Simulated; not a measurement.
# LaSi3Pt: elastic constants, part 4 of 4

Aim: for LaSi3Pt, relax the cell, tighten the relaxation for response calculations and compute the elastic constants.

DFT PBE, scalar-relativistic, plane waves, PAW. Earlier steps stand in the parts before.

## Step 5: Elastic constants, atoms relaxed

input.yaml reads:

```yaml
crystal:
  lattice:
    - [-2.187990726, 2.187990726, 4.840358686]
    - [2.187990726, -2.187990726, 4.840358686]
    - [2.187990726, 2.187990726, -4.840358686]
  atoms:
    - { symbol: La, position: [0.602329538, 0.602329538, 0.0] }
    - { symbol: Si, position: [0.863760285, 0.363760285, 0.5] }
    - { symbol: Si, position: [0.363760285, 0.863760285, 0.5] }
    - { symbol: Si, position: [-0.0010366787, -0.0010366787, 0.0] }
    - { symbol: Pt, position: [0.2512845606, 0.2512845606, 0.0] }
basis:
  ecutwfc: 420
kpoints:
  mp_grid: { grid: [12, 12, 12] }
hamiltonian:
  xc: pbe
scf:
  occupations: { method: fermi_dirac, width: 0.15 }
output:
  forces: true
  stress: true
  eigenvalues: true
elastic:
  mode: relaxed_ion
  amplitude: 0.005
  stencil: two_point
```

On the command line:

```
$ dft run input.yaml --threads 2 --pin off --max-ram 5120MiB --backend cpu --events-out ev --progress --plain --runs-dir out
```

What it wrote:

```text
Warning: RAYON_NUM_THREADS=2 ignored (pool sized by the plan → 2); use --threads N
band count auto-derived: 29 (N_el = 41.0; filled up to band 21; 26 by the electrons, moments and atoms)
Engine: dft, x86_64-unknown-linux-gnu
Pseudopotentials: kind: paw
Pseudopotential: La, paw, valence charge 11, recommended cutoff 420 eV (normal), La.paw
Pseudopotential: Si, paw, valence charge 4, recommended cutoff 420 eV (normal), Si.paw
Pseudopotential: Pt, paw, valence charge 18, recommended cutoff 420 eV (normal), Pt.paw
Functional definition: PBE
  parameter kappa = 0.804
  parameter beta = 0.06672455060314922
  exchange = pbe_x(kappa = kappa, mu = beta*pi^2/3)
  correlation = pbe_c(beta = beta)
Crystal: 5 atoms, lattice volume = 92.689 Å³
Basis set: ecut = 420 eV, 1825 PW (Γ), exchange–correlation on 80×80×80 points (8 copies of the dense FFT grid, shifted against one another)
Bands: 29, of which v1, the nominal top of the filled ones, is band 21 counted from 1 (20 counted from 0)
Symmetry: 8 space group operations
Space group: I4mm (ITA 107), of the structure as read, at distance tolerance 4.5e-5 Å
k-points: 163 of 1728 (time reversal used)
Non-local potential: La, projectors of the file, l = 0: 3, l = 1: 2, l = 2: 2, l = 3: 3
Non-local potential: Si, projectors of the file, l = 0: 2, l = 1: 2, l = 2: 2
Non-local potential: Pt, projectors of the file, l = 0: 3, l = 1: 2, l = 2: 2, l = 3: 1
PAW form: soft (Blöchl's): semilocal exchange-correlation on the pseudo side does not see the compensation charge
PAW one-centre angular grid: La, 590 points (default); XC on 64 Gauss nodes
PAW one-centre angular grid: Si, 110 points (default); XC on 64 Gauss nodes
PAW one-centre angular grid: Pt, 590 points (default); XC on 64 Gauss nodes
Initial density: superposition of atomic densities (neutral atoms: chi_scale 0, normalization atom), corrected by the library's trained network
Initial wavefunctions: pseudopotential atomic-orbital guess
Functional: x = pbe(κ = 0.804, μ = 0.2195149727645171), c = pbe(β = 0.06672455060314922)
SCF iter   1: F=—  HF=-20684.833409 eV  |F-HF|=—  |Δ(HF+E_count)|=         —  Δρ=3.41e-3  dr2=1.08e-2  ethr=1.77e-3  ⟨swp⟩=5.2  Hψ=19509  notcnv=0
preconditioner: auto → Kerker (q_TF=auto, 2.381 Å⁻¹)  [metal: Δε(μ)=0.017 eV  Ē_g=8.946 eV  σ=0.150 eV  W_gap=0.03  n_scr=14 (ndim 8)  ℏωp=21.5 eV  f_vac=0.000  D(μ)=1.45/eV (n_scr^D=10)]
SCF iter   2: F=—  HF=-20684.833585 eV  |F-HF|=—  |Δ(HF+E_count)|=   1.76e-4  Δρ=2.02e-3  dr2=3.82e-3  ethr=2.62e-5  ⟨swp⟩=2.0  Hψ=6528  notcnv=0
SCF iter   3: F=—  HF=-20684.833438 eV  |F-HF|=—  |Δ(HF+E_count)|=   1.47e-4  Δρ=7.05e-4  dr2=7.45e-4  ethr=9.32e-6  ⟨swp⟩=2.2  Hψ=6996  notcnv=0
SCF iter   4: F=—  HF=-20684.833319 eV  |F-HF|=—  |Δ(HF+E_count)|=   1.19e-4  Δρ=1.82e-4  dr2=3.56e-5  ethr=1.82e-6  ⟨swp⟩=2.0  Hψ=6468  notcnv=0
SCF iter   5: F=—  HF=-20684.833316 eV  |F-HF|=—  |Δ(HF+E_count)|=   3.45e-6  Δρ=4.92e-5  dr2=3.03e-6  ethr=8.68e-8  ⟨swp⟩=2.0  Hψ=7418  notcnv=0
SCF iter   6: F=—  HF=-20684.833319 eV  |F-HF|=—  |Δ(HF+E_count)|=   3.79e-6  Δρ=1.40e-5  dr2=2.50e-7  ethr=7.38e-9  ⟨swp⟩=2.0  Hψ=7557  notcnv=0
SCF iter   7: F=—  HF=-20684.833319 eV  |F-HF|=—  |Δ(HF+E_count)|=   1.08e-8  Δρ=3.71e-6  dr2=1.35e-8  ethr=6.09e-10  ⟨swp⟩=2.0  Hψ=7559  notcnv=0
SCF iter   8: F=—  HF=-20684.833319 eV  |F-HF|=—  |Δ(HF+E_count)|=   3.30e-9  Δρ=6.32e-7  dr2=3.95e-10  ethr=3.30e-11  ⟨swp⟩=2.0  Hψ=7334  notcnv=0
SCF iter   9: F=—  HF=-20684.833319 eV  |F-HF|=—  |Δ(HF+E_count)|=  1.02e-10  Δρ=1.64e-7  dr2=3.61e-11  ethr=9.63e-13 (applied; sched 1.00e-12)  ⟨swp⟩=2.5  Hψ=7754  notcnv=0
SCF iter  10: F=—  HF=-20684.833319 eV  |F-HF|=—  |Δ(HF+E_count)|=  3.64e-12  Δρ=3.68e-8  dr2=1.85e-12  ethr=8.81e-14 (applied; sched 1.00e-12)  ⟨swp⟩=2.9  Hψ=7903  notcnv=0
SCF iter  11: F=—  HF=-20684.833319 eV  |F-HF|=—  |Δ(HF+E_count)|=  3.64e-12  Δρ=1.07e-8  dr2=1.99e-13  ethr=4.50e-15 (applied; sched 1.00e-12)  ⟨swp⟩=2.6  Hψ=7544  notcnv=0
SCF iter  12: F=-20684.833319 eV  HF=-20684.833319 eV  |F-HF|=3.64e-12  |Δ(HF+E_count)|=  3.64e-12  Δρ=3.41e-9  dr2=1.43e-14  ethr=1.00e-12  ⟨swp⟩=4.1  Hψ=15120  notcnv=0
the search or the solves at the SCF's close seem to have found levels that the self-consistency loop had missed (the run counts 1). By its estimate they hold 3.29e-9 electrons. The energies and the density leave them out; if the run goes on with those levels, later outputs use occupations computed again with them
SCF 1 converged in 12 iterations: F = -20684.833319 eV  dr2 = 1.43e-14
relax step   1: F+E_penalty+E_count = -20684.83331942 eV  Δ(F+E_penalty+E_count) = +0.000e0 eV  max|allowed force component| = 8.463e-4 eV/Å  Δτ_max = 0.0000 Å  (12 SCF iters, accepted)
[... from here on, the SCF cycles and remarks between the steps are left out ...]
relax step   2: F+E_penalty+E_count = -20684.83331942 eV  Δ(F+E_penalty+E_count) = -5.690e-9 eV  max|allowed force component| = 8.003e-4 eV/Å  Δτ_max = 0.0002 Å  (10 SCF iters, accepted)
relax step   3: F+E_penalty+E_count = -20684.83331947 eV  Δ(F+E_penalty+E_count) = -5.029e-8 eV  max|allowed force component| = 5.688e-5 eV/Å  Δτ_max = 0.0001 Å  (7 SCF iters, accepted)
relax step   4: F+E_penalty+E_count = -20684.83331947 eV  Δ(F+E_penalty+E_count) = -2.219e-10 eV  max|allowed force component| = 2.223e-5 eV/Å  Δτ_max = 0.0000 Å  (5 SCF iters, accepted)
relax step   1: F+E_penalty+E_count = -20684.83183448 eV  Δ(F+E_penalty+E_count) = +0.000e0 eV  max|allowed force component| = 4.423e-2 eV/Å  Δτ_max = 0.0000 Å  (12 SCF iters, accepted)
relax step   2: F+E_penalty+E_count = -20684.83200113 eV  Δ(F+E_penalty+E_count) = -1.666e-4 eV  max|allowed force component| = 5.995e-3 eV/Å  Δτ_max = 0.0041 Å  (10 SCF iters, accepted)
relax step   3: F+E_penalty+E_count = -20684.83200516 eV  Δ(F+E_penalty+E_count) = -4.033e-6 eV  max|allowed force component| = 4.822e-4 eV/Å  Δτ_max = 0.0006 Å  (8 SCF iters, accepted)
relax step   4: F+E_penalty+E_count = -20684.83200517 eV  Δ(F+E_penalty+E_count) = -1.172e-8 eV  max|allowed force component| = 2.667e-5 eV/Å  Δτ_max = 0.0000 Å  (6 SCF iters, accepted)
relax step   1: F+E_penalty+E_count = -20684.83185053 eV  Δ(F+E_penalty+E_count) = +0.000e0 eV  max|allowed force component| = 4.152e-2 eV/Å  Δτ_max = 0.0000 Å  (12 SCF iters, accepted)
relax step   2: F+E_penalty+E_count = -20684.83200474 eV  Δ(F+E_penalty+E_count) = -1.542e-4 eV  max|allowed force component| = 1.592e-3 eV/Å  Δτ_max = 0.0042 Å  (10 SCF iters, accepted)
relax step   3: F+E_penalty+E_count = -20684.83200504 eV  Δ(F+E_penalty+E_count) = -3.009e-7 eV  max|allowed force component| = 8.676e-5 eV/Å  Δτ_max = 0.0002 Å  (7 SCF iters, accepted)
relax step   4: F+E_penalty+E_count = -20684.83200504 eV  Δ(F+E_penalty+E_count) = -3.347e-10 eV  max|allowed force component| = 6.021e-5 eV/Å  Δτ_max = 0.0000 Å  (6 SCF iters, accepted)
relax step   5: F+E_penalty+E_count = -20684.83200504 eV  Δ(F+E_penalty+E_count) = -2.692e-10 eV  max|allowed force component| = 3.499e-6 eV/Å  Δτ_max = 0.0000 Å  (6 SCF iters, accepted)
relax step   1: F+E_penalty+E_count = -20684.83165712 eV  Δ(F+E_penalty+E_count) = +0.000e0 eV  max|allowed force component| = 5.242e-2 eV/Å  Δτ_max = 0.0000 Å  (11 SCF iters, accepted)
relax step   2: F+E_penalty+E_count = -20684.83187160 eV  Δ(F+E_penalty+E_count) = -2.145e-4 eV  max|allowed force component| = 1.311e-2 eV/Å  Δτ_max = 0.0050 Å  (10 SCF iters, accepted)
relax step   3: F+E_penalty+E_count = -20684.83188069 eV  Δ(F+E_penalty+E_count) = -9.086e-6 eV  max|allowed force component| = 1.571e-4 eV/Å  Δτ_max = 0.0010 Å  (8 SCF iters, accepted)
relax step   4: F+E_penalty+E_count = -20684.83188069 eV  Δ(F+E_penalty+E_count) = -1.266e-9 eV  max|allowed force component| = 4.114e-7 eV/Å  Δτ_max = 0.0000 Å  (6 SCF iters, accepted)
relax step   1: F+E_penalty+E_count = -20684.83173330 eV  Δ(F+E_penalty+E_count) = +0.000e0 eV  max|allowed force component| = 4.794e-2 eV/Å  Δτ_max = 0.0000 Å  (12 SCF iters, accepted)
relax step   2: F+E_penalty+E_count = -20684.83193839 eV  Δ(F+E_penalty+E_count) = -2.051e-4 eV  max|allowed force component| = 2.926e-3 eV/Å  Δτ_max = 0.0051 Å  (10 SCF iters, accepted)
relax step   3: F+E_penalty+E_count = -20684.83193926 eV  Δ(F+E_penalty+E_count) = -8.751e-7 eV  max|allowed force component| = 5.748e-5 eV/Å  Δτ_max = 0.0004 Å  (8 SCF iters, accepted)
relax step   4: F+E_penalty+E_count = -20684.83193926 eV  Δ(F+E_penalty+E_count) = -2.547e-10 eV  max|allowed force component| = 1.236e-5 eV/Å  Δτ_max = 0.0000 Å  (6 SCF iters, accepted)
relax step   1: F+E_penalty+E_count = -20684.83274675 eV  Δ(F+E_penalty+E_count) = +0.000e0 eV  max|allowed force component| = 3.900e-2 eV/Å  Δτ_max = 0.0000 Å  (11 SCF iters, accepted)
relax step   2: F+E_penalty+E_count = -20684.83283340 eV  Δ(F+E_penalty+E_count) = -8.665e-5 eV  max|allowed force component| = 7.849e-3 eV/Å  Δτ_max = 0.0029 Å  (9 SCF iters, accepted)
relax step   3: F+E_penalty+E_count = -20684.83283731 eV  Δ(F+E_penalty+E_count) = -3.912e-6 eV  max|allowed force component| = 1.767e-3 eV/Å  Δτ_max = 0.0005 Å  (8 SCF iters, accepted)
relax step   4: F+E_penalty+E_count = -20684.83283752 eV  Δ(F+E_penalty+E_count) = -2.036e-7 eV  max|allowed force component| = 1.658e-3 eV/Å  Δτ_max = 0.0005 Å  (8 SCF iters, accepted)
relax step   5: F+E_penalty+E_count = -20684.83283780 eV  Δ(F+E_penalty+E_count) = -2.792e-7 eV  max|allowed force component| = 2.436e-4 eV/Å  Δτ_max = 0.0002 Å  (7 SCF iters, accepted)
relax step   6: F+E_penalty+E_count = -20684.83283781 eV  Δ(F+E_penalty+E_count) = -8.491e-9 eV  max|allowed force component| = 6.986e-5 eV/Å  Δτ_max = 0.0000 Å  (7 SCF iters, accepted)
relax step   7: F+E_penalty+E_count = -20684.83283781 eV  Δ(F+E_penalty+E_count) = -6.912e-10 eV  max|allowed force component| = 5.219e-6 eV/Å  Δτ_max = 0.0000 Å  (6 SCF iters, accepted)
relax step   1: F+E_penalty+E_count = -20684.83274675 eV  Δ(F+E_penalty+E_count) = +0.000e0 eV  max|allowed force component| = 3.900e-2 eV/Å  Δτ_max = 0.0000 Å  (11 SCF iters, accepted)
relax step   2: F+E_penalty+E_count = -20684.83283774 eV  Δ(F+E_penalty+E_count) = -9.099e-5 eV  max|allowed force component| = 9.905e-4 eV/Å  Δτ_max = 0.0033 Å  (9 SCF iters, accepted)
relax step   3: F+E_penalty+E_count = -20684.83283780 eV  Δ(F+E_penalty+E_count) = -5.241e-8 eV  max|allowed force component| = 2.998e-4 eV/Å  Δτ_max = 0.0001 Å  (7 SCF iters, accepted)
relax step   4: F+E_penalty+E_count = -20684.83283781 eV  Δ(F+E_penalty+E_count) = -1.099e-8 eV  max|allowed force component| = 1.072e-5 eV/Å  Δτ_max = 0.0000 Å  (6 SCF iters, accepted)
relax step   1: F+E_penalty+E_count = -20684.83290165 eV  Δ(F+E_penalty+E_count) = +0.000e0 eV  max|allowed force component| = 2.657e-4 eV/Å  Δτ_max = 0.0000 Å  (11 SCF iters, accepted)
relax step   2: F+E_penalty+E_count = -20684.83290166 eV  Δ(F+E_penalty+E_count) = -4.598e-9 eV  max|allowed force component| = 6.238e-5 eV/Å  Δτ_max = 0.0000 Å  (6 SCF iters, accepted)
relax step   3: F+E_penalty+E_count = -20684.83290166 eV  Δ(F+E_penalty+E_count) = -2.219e-10 eV  max|allowed force component| = 1.995e-6 eV/Å  Δτ_max = 0.0000 Å  (6 SCF iters, accepted)
relax step   1: F+E_penalty+E_count = -20684.83290165 eV  Δ(F+E_penalty+E_count) = +0.000e0 eV  max|allowed force component| = 2.657e-4 eV/Å  Δτ_max = 0.0000 Å  (11 SCF iters, accepted)
relax step   2: F+E_penalty+E_count = -20684.83290165 eV  Δ(F+E_penalty+E_count) = -4.064e-9 eV  max|allowed force component| = 1.033e-4 eV/Å  Δτ_max = 0.0000 Å  (6 SCF iters, accepted)
relax step   3: F+E_penalty+E_count = -20684.83290166 eV  Δ(F+E_penalty+E_count) = -5.566e-10 eV  max|allowed force component| = 4.572e-5 eV/Å  Δτ_max = 0.0000 Å  (6 SCF iters, accepted)
iter 1 solved again at ethr=1.00e-12 eV; its pass at ethr=3.10e-3 eV (dr2=3.35e-11 eV) is discarded
SCF iter   1: F=—  HF=-20684.832904 eV  |F-HF|=—  |Δ(HF+E_count)|=         —  Δρ=3.01e-7  dr2=4.71e-11  ethr=1.00e-12  ⟨swp⟩=2.2  Hψ=40071  notcnv=0
SCF iter   2: F=—  HF=-20684.832902 eV  |F-HF|=—  |Δ(HF+E_count)|=   2.34e-6  Δρ=1.21e-7  dr2=7.70e-12  ethr=1.15e-13 (applied; sched 1.00e-12)  ⟨swp⟩=3.0  Hψ=17559  notcnv=0
SCF iter   3: F=—  HF=-20684.832902 eV  |F-HF|=—  |Δ(HF+E_count)|=    0.00e0  Δρ=8.20e-8  dr2=3.29e-12  ethr=1.88e-14 (applied; sched 1.00e-12)  ⟨swp⟩=1.0  Hψ=8130  notcnv=0
SCF iter   4: F=—  HF=-20684.832902 eV  |F-HF|=—  |Δ(HF+E_count)|=  3.64e-12  Δρ=5.78e-8  dr2=1.67e-12  ethr=8.01e-15 (applied; sched 1.00e-12)  ⟨swp⟩=1.4  Hψ=8223  notcnv=0
SCF iter   5: F=—  HF=-20684.832902 eV  |F-HF|=—  |Δ(HF+E_count)|=  3.64e-12  Δρ=3.25e-8  dr2=5.44e-13  ethr=4.08e-15 (applied; sched 1.00e-12)  ⟨swp⟩=1.3  Hψ=8216  notcnv=0
SCF iter   6: F=—  HF=-20684.832902 eV  |F-HF|=—  |Δ(HF+E_count)|=  3.64e-12  Δρ=1.99e-8  dr2=2.12e-13  ethr=1.33e-15 (applied; sched 1.00e-12)  ⟨swp⟩=1.2  Hψ=8164  notcnv=0
SCF iter   7: F=—  HF=-20684.832902 eV  |F-HF|=—  |Δ(HF+E_count)|=  3.64e-12  Δρ=1.49e-8  dr2=1.16e-13  ethr=1.00e-12  ⟨swp⟩=3.0  Hψ=19657  notcnv=0
SCF iter   8: F=-20684.832902 eV  HF=-20684.832902 eV  |F-HF|=0.00e0  |Δ(HF+E_count)|=  3.64e-12  Δρ=1.03e-8  dr2=5.44e-14  ethr=1.00e-12  ⟨swp⟩=3.0  Hψ=19165  notcnv=0
SCF 47 converged in 8 iterations: F = -20684.832902 eV  dr2 = 5.44e-14
SCF converged after 10 iterations
Free energy (F): -20684.833319 eV
Harris-Foulkes:  -20684.833319 eV  (|F-HF|=0.00e0)
Internal energy: -20684.721771 eV  (E = F + TS)
E sigma→0 (E₀):  -20684.777545 eV
Entropy (-TS):   -0.111548 eV (-22.310 meV/atom)
Fermi energy:    13.335899 eV
--- Per-component energies (eV) ---
  E_band       = -259.127975
  E_kinetic    = 954.693974
  E_local      = -3013.965231  (includes V_loc(G=0)·N_el)
  E_nonlocal   = 369.311620
  E_hartree    = 1193.277507
  E_xc         = -570.768663
  E_vxc        = -596.234290  (∫ρ·V_xc dr)
  E_paw        = -16408.291891  (= ΣΔE_a)
  E_vpaw       = -359.489292  (= ΣTr[D̂ρ^β])
  E_aug_tail   = 0.000229  (compensation charges beyond the density's cutoff)
  E_ewald      = -3208.979318
  E_smearing   = -0.111548  (= −TS)
  E_closure    = 0.000000  (closes the sum)
  Σ components = -20684.833319   (vs F -20684.833319, Δ=0.00e0)
--- Forces (eV/Å), atoms counted from 1 ---
  atom   1  La     0.00000000     0.00000000    -0.00000322
  atom   2  Si    -0.00000000    -0.00000000    -0.00001429
  atom   3  Si     0.00000000     0.00000000    -0.00001429
  atom   4  Si    -0.00000000    -0.00000000     0.00000951
  atom   5  Pt     0.00000000     0.00000000     0.00002228
  max |Σ_I F_I| component: 7.13e-9 eV/Å
--- Stress (GPa, compression-positive) ---
       -0.003357       0.000000      -0.000000
        0.000000      -0.003357       0.000000
       -0.000000      -0.000000       0.005831
  P = ⅓ Tr σ = -0.0003 GPa (-0.003 kbar)
--- Band table (eV; the first three rows and the last of 163) ---
  k-point 0: bands = ["-86.0484", "-40.2728", "-40.2682", "-40.2682", "-19.3366", "-3.2856", "-3.0526", "-3.0526", "1.3341", "6.1537", "6.4949", "7.5219", "7.5219", "8.9840", "9.0753", "9.5821", "9.8002", "10.7095", "10.7095", "13.0999", "13.0999", "13.8415", "14.0588", "15.1770", "15.2475", "15.2475", "15.5381", "15.6084", "15.8649"]
[... 3 lines left out ...]
--- Elastic constants: 4 strain directions × 2 members + reference (group order 8) ---
  dense FFT box of the reference and of every strained cell: 40×40×40
  strains applied: 11, 33, 23, 12; error gains: componentwise 1.00 (the most a stress slope's error grows in a printed constant), spectral 1.41 (1 for all six strains in a standard setting)
  reference relaxed by the batch: 4 steps; max|allowed force component| 8.46e-4 eV/Å at the deck's positions, 2.22e-5 at the last accepted step, 2.23e-5 by the solve of record
  largest displacement 1.0e-4 Å; the constants are those of the deck's cell at these positions:
  atoms:
    - { symbol: La, position: [0.602318785460916, 0.602318785460916, 6.678727327036281e-34] }
    - { symbol: Si, position: [0.8637623191012206, 0.3637623191012206, 0.5] }
    - { symbol: Si, position: [0.3637623191012206, 0.8637623191012206, 0.5] }
    - { symbol: Si, position: [-0.001034067353090405, -0.001034067353090405, -1.3016366438029523e-33] }
    - { symbol: Pt, position: [0.2512886335897334, 0.2512886335897334, 9.099353376373979e-34] }
  C = ∂σ_k/∂η_j (tension-positive GPa; Voigt order 11 22 33 23 13 12):
       181.988     79.265     83.223     -0.000      0.000      0.000
        79.265    181.988     83.223     -0.000      0.000      0.000
        83.256     83.256    195.420     -0.000      0.000     -0.000
         0.000      0.000      0.000     66.805      0.000     -0.000
         0.000     -0.000     -0.000      0.000     66.805      0.000
        -0.000      0.000      0.000      0.000      0.000     57.945
  reference stress σ⁰ (GPa):      0.003      0.003     -0.006     -0.000      0.000     -0.000
  C* (energy form; C + prestress term) asymmetry max|C*_kj − C*_jk| = 2.415e-2 GPa — a small one proves nothing (zero by symmetry where the batch's group is 432, −43m or m−3m); a large one is finite-difference/SCF noise where every solve meets its electron count
  moduli (Voigt/Reuss/Hill, GPa): K = 116.76/116.55/116.66   G = 59.22/58.48/58.85   E = 151.14   ν = 0.284
  mechanically stable: yes (min eigenvalue of sym C = 57.95 GPa)
  the stresses are not corrected for the forces that the relaxations left standing (`elastic.f_tol`)
  strain η (Voigt 11):  stress-route row diagonal C_11 = 181.99 GPa, energy-path curvature d²(F+E_count+ΔE)/dδ²/Ω₀ = 182.00 GPa
         δ    σ_11 (GPa)             F (eV)   n_scf  n_hpsi   n_pw
    -5.000e-3      -0.9167      -20684.8320052       8  132733   1821   relax 4 steps, max|allowed force component| 2.67e-5 eV/Å
     5.000e-3       0.9032      -20684.8320050       8  124397   1840   relax 5 steps, max|allowed force component| 3.50e-6 eV/Å
  strain η (Voigt 33):  stress-route row diagonal C_33 = 195.42 GPa, energy-path curvature d²(F+E_count+ΔE)/dδ²/Ω₀ = 195.40 GPa
         δ    σ_33 (GPa)             F (eV)   n_scf  n_hpsi   n_pw
    -5.000e-3      -0.9962      -20684.8318807       8   71010   1828   relax 4 steps, max|allowed force component| 4.11e-7 eV/Å
     5.000e-3       0.9580      -20684.8319393       8   72606   1844   relax 4 steps, max|allowed force component| 1.24e-5 eV/Å
  strain η (Voigt 23):  stress-route row diagonal C_44 = 66.81 GPa, energy-path curvature d²(F+E_count+ΔE)/dδ²/Ω₀ = 66.80 GPa
         δ    σ_23 (GPa)             F (eV)   n_scf  n_hpsi   n_pw
    -5.000e-3      -0.3340      -20684.8328378       8  225676   1833   relax 7 steps, max|allowed force component| 5.22e-6 eV/Å
     5.000e-3       0.3340      -20684.8328378       7  194227   1833   relax 4 steps, max|allowed force component| 1.07e-5 eV/Å
  strain η (Voigt 12):  stress-route row diagonal C_66 = 57.95 GPa, energy-path curvature d²(F+E_count+ΔE)/dδ²/Ω₀ = 57.94 GPa
         δ    σ_12 (GPa)             F (eV)   n_scf  n_hpsi   n_pw
    -5.000e-3      -0.2897      -20684.8329017       8  124620   1832   relax 3 steps, max|allowed force component| 1.99e-6 eV/Å
     5.000e-3       0.2897      -20684.8329017       8  132909   1832   relax 3 steps, max|allowed force component| 4.57e-5 eV/Å
```

Run time: 21 min. Hardware: 2 threads of Intel Xeon Platinum 8488C (Sapphire Rapids), shared host; peak memory 1.4 GiB.

What follows for a polycrystal (Hill averages; density 7.493 g/cm³):

| quantity | value |
| --- | --- |
| bulk modulus B | 116.7 GPa |
| shear modulus G | 58.9 GPa |
| B/G | 1.98 |
| universal anisotropy index | 0.07 |
| sound speeds v_l, v_t | 5103, 2803 m/s |
| Debye temperature Θ | 351 K |

Young's modulus by Cartesian direction:

```
direction  E (GPa)
(1, 0, 0)      133
(0, 1, 0)      133
(0, 0, 1)      142
(1, 1, 0)      144
(1, 0, 1)      160
(0, 1, 1)      160
(1, 1, 1)      161
```

## Step 6: Summary of results

What follows sums up all 4 parts. Changes of volume or cell count from the first structure of part 1.

| quantity | value |
| --- | --- |
| relaxed cell (conventional) | a = 4.376 Å, b = 4.376 Å, c = 9.681 Å, α = 90.00°, β = 90.00°, γ = 90.00° |
| space group (0.01 Å) | I4mm (No. 107) |
| volume | 18.54 Å³/atom |
| C11, C12, C44 (relaxed-ion) | 182, 79, 67 GPa |
| C33, C13, C66 (relaxed-ion) | 195, 83, 58 GPa |
| B, G, E (Hill) (relaxed-ion) | 117, 59, 151 GPa |
| Poisson ratio (relaxed-ion) | 0.28 |
| Debye temperature | 351 K |

The cell grew by 1.8 % in volume on relaxing. Against the measured lattice constant a of LaSi3Pt, 4.3467 Å (powder; “Magnetic properties of EuPtSi3 single crystals”, 2009, arxiv:0910.3517), the calculated 4.376 Å is off by +0.7 %. Against the measured lattice constant c of LaSi3Pt, 9.6335 Å (powder; “Magnetic properties of EuPtSi3 single crystals”, 2009, arxiv:0910.3517), the calculated 9.681 Å is off by +0.5 %. That is the cell relaxed with PBE, without thermal expansion or zero-point motion. It is stable against strain: the least eigenvalue of C is 58 GPa. B/G = 1.98 lies over 1.75, which by Pugh's rule of thumb suggests ductile behaviour; Young's modulus ranges from about 133 to 164 GPa with direction. Against the measured Debye temperature of LaSi3Pt, 344 K (powder; “Investigations of the superconducting states of noncentrosymmetric LaPdSi3 and LaPtSi3”, 2014, arxiv:1402.4961), the calculated 351 K is off by +2.2 %. The runs treat La, Pt without spin-orbit coupling.
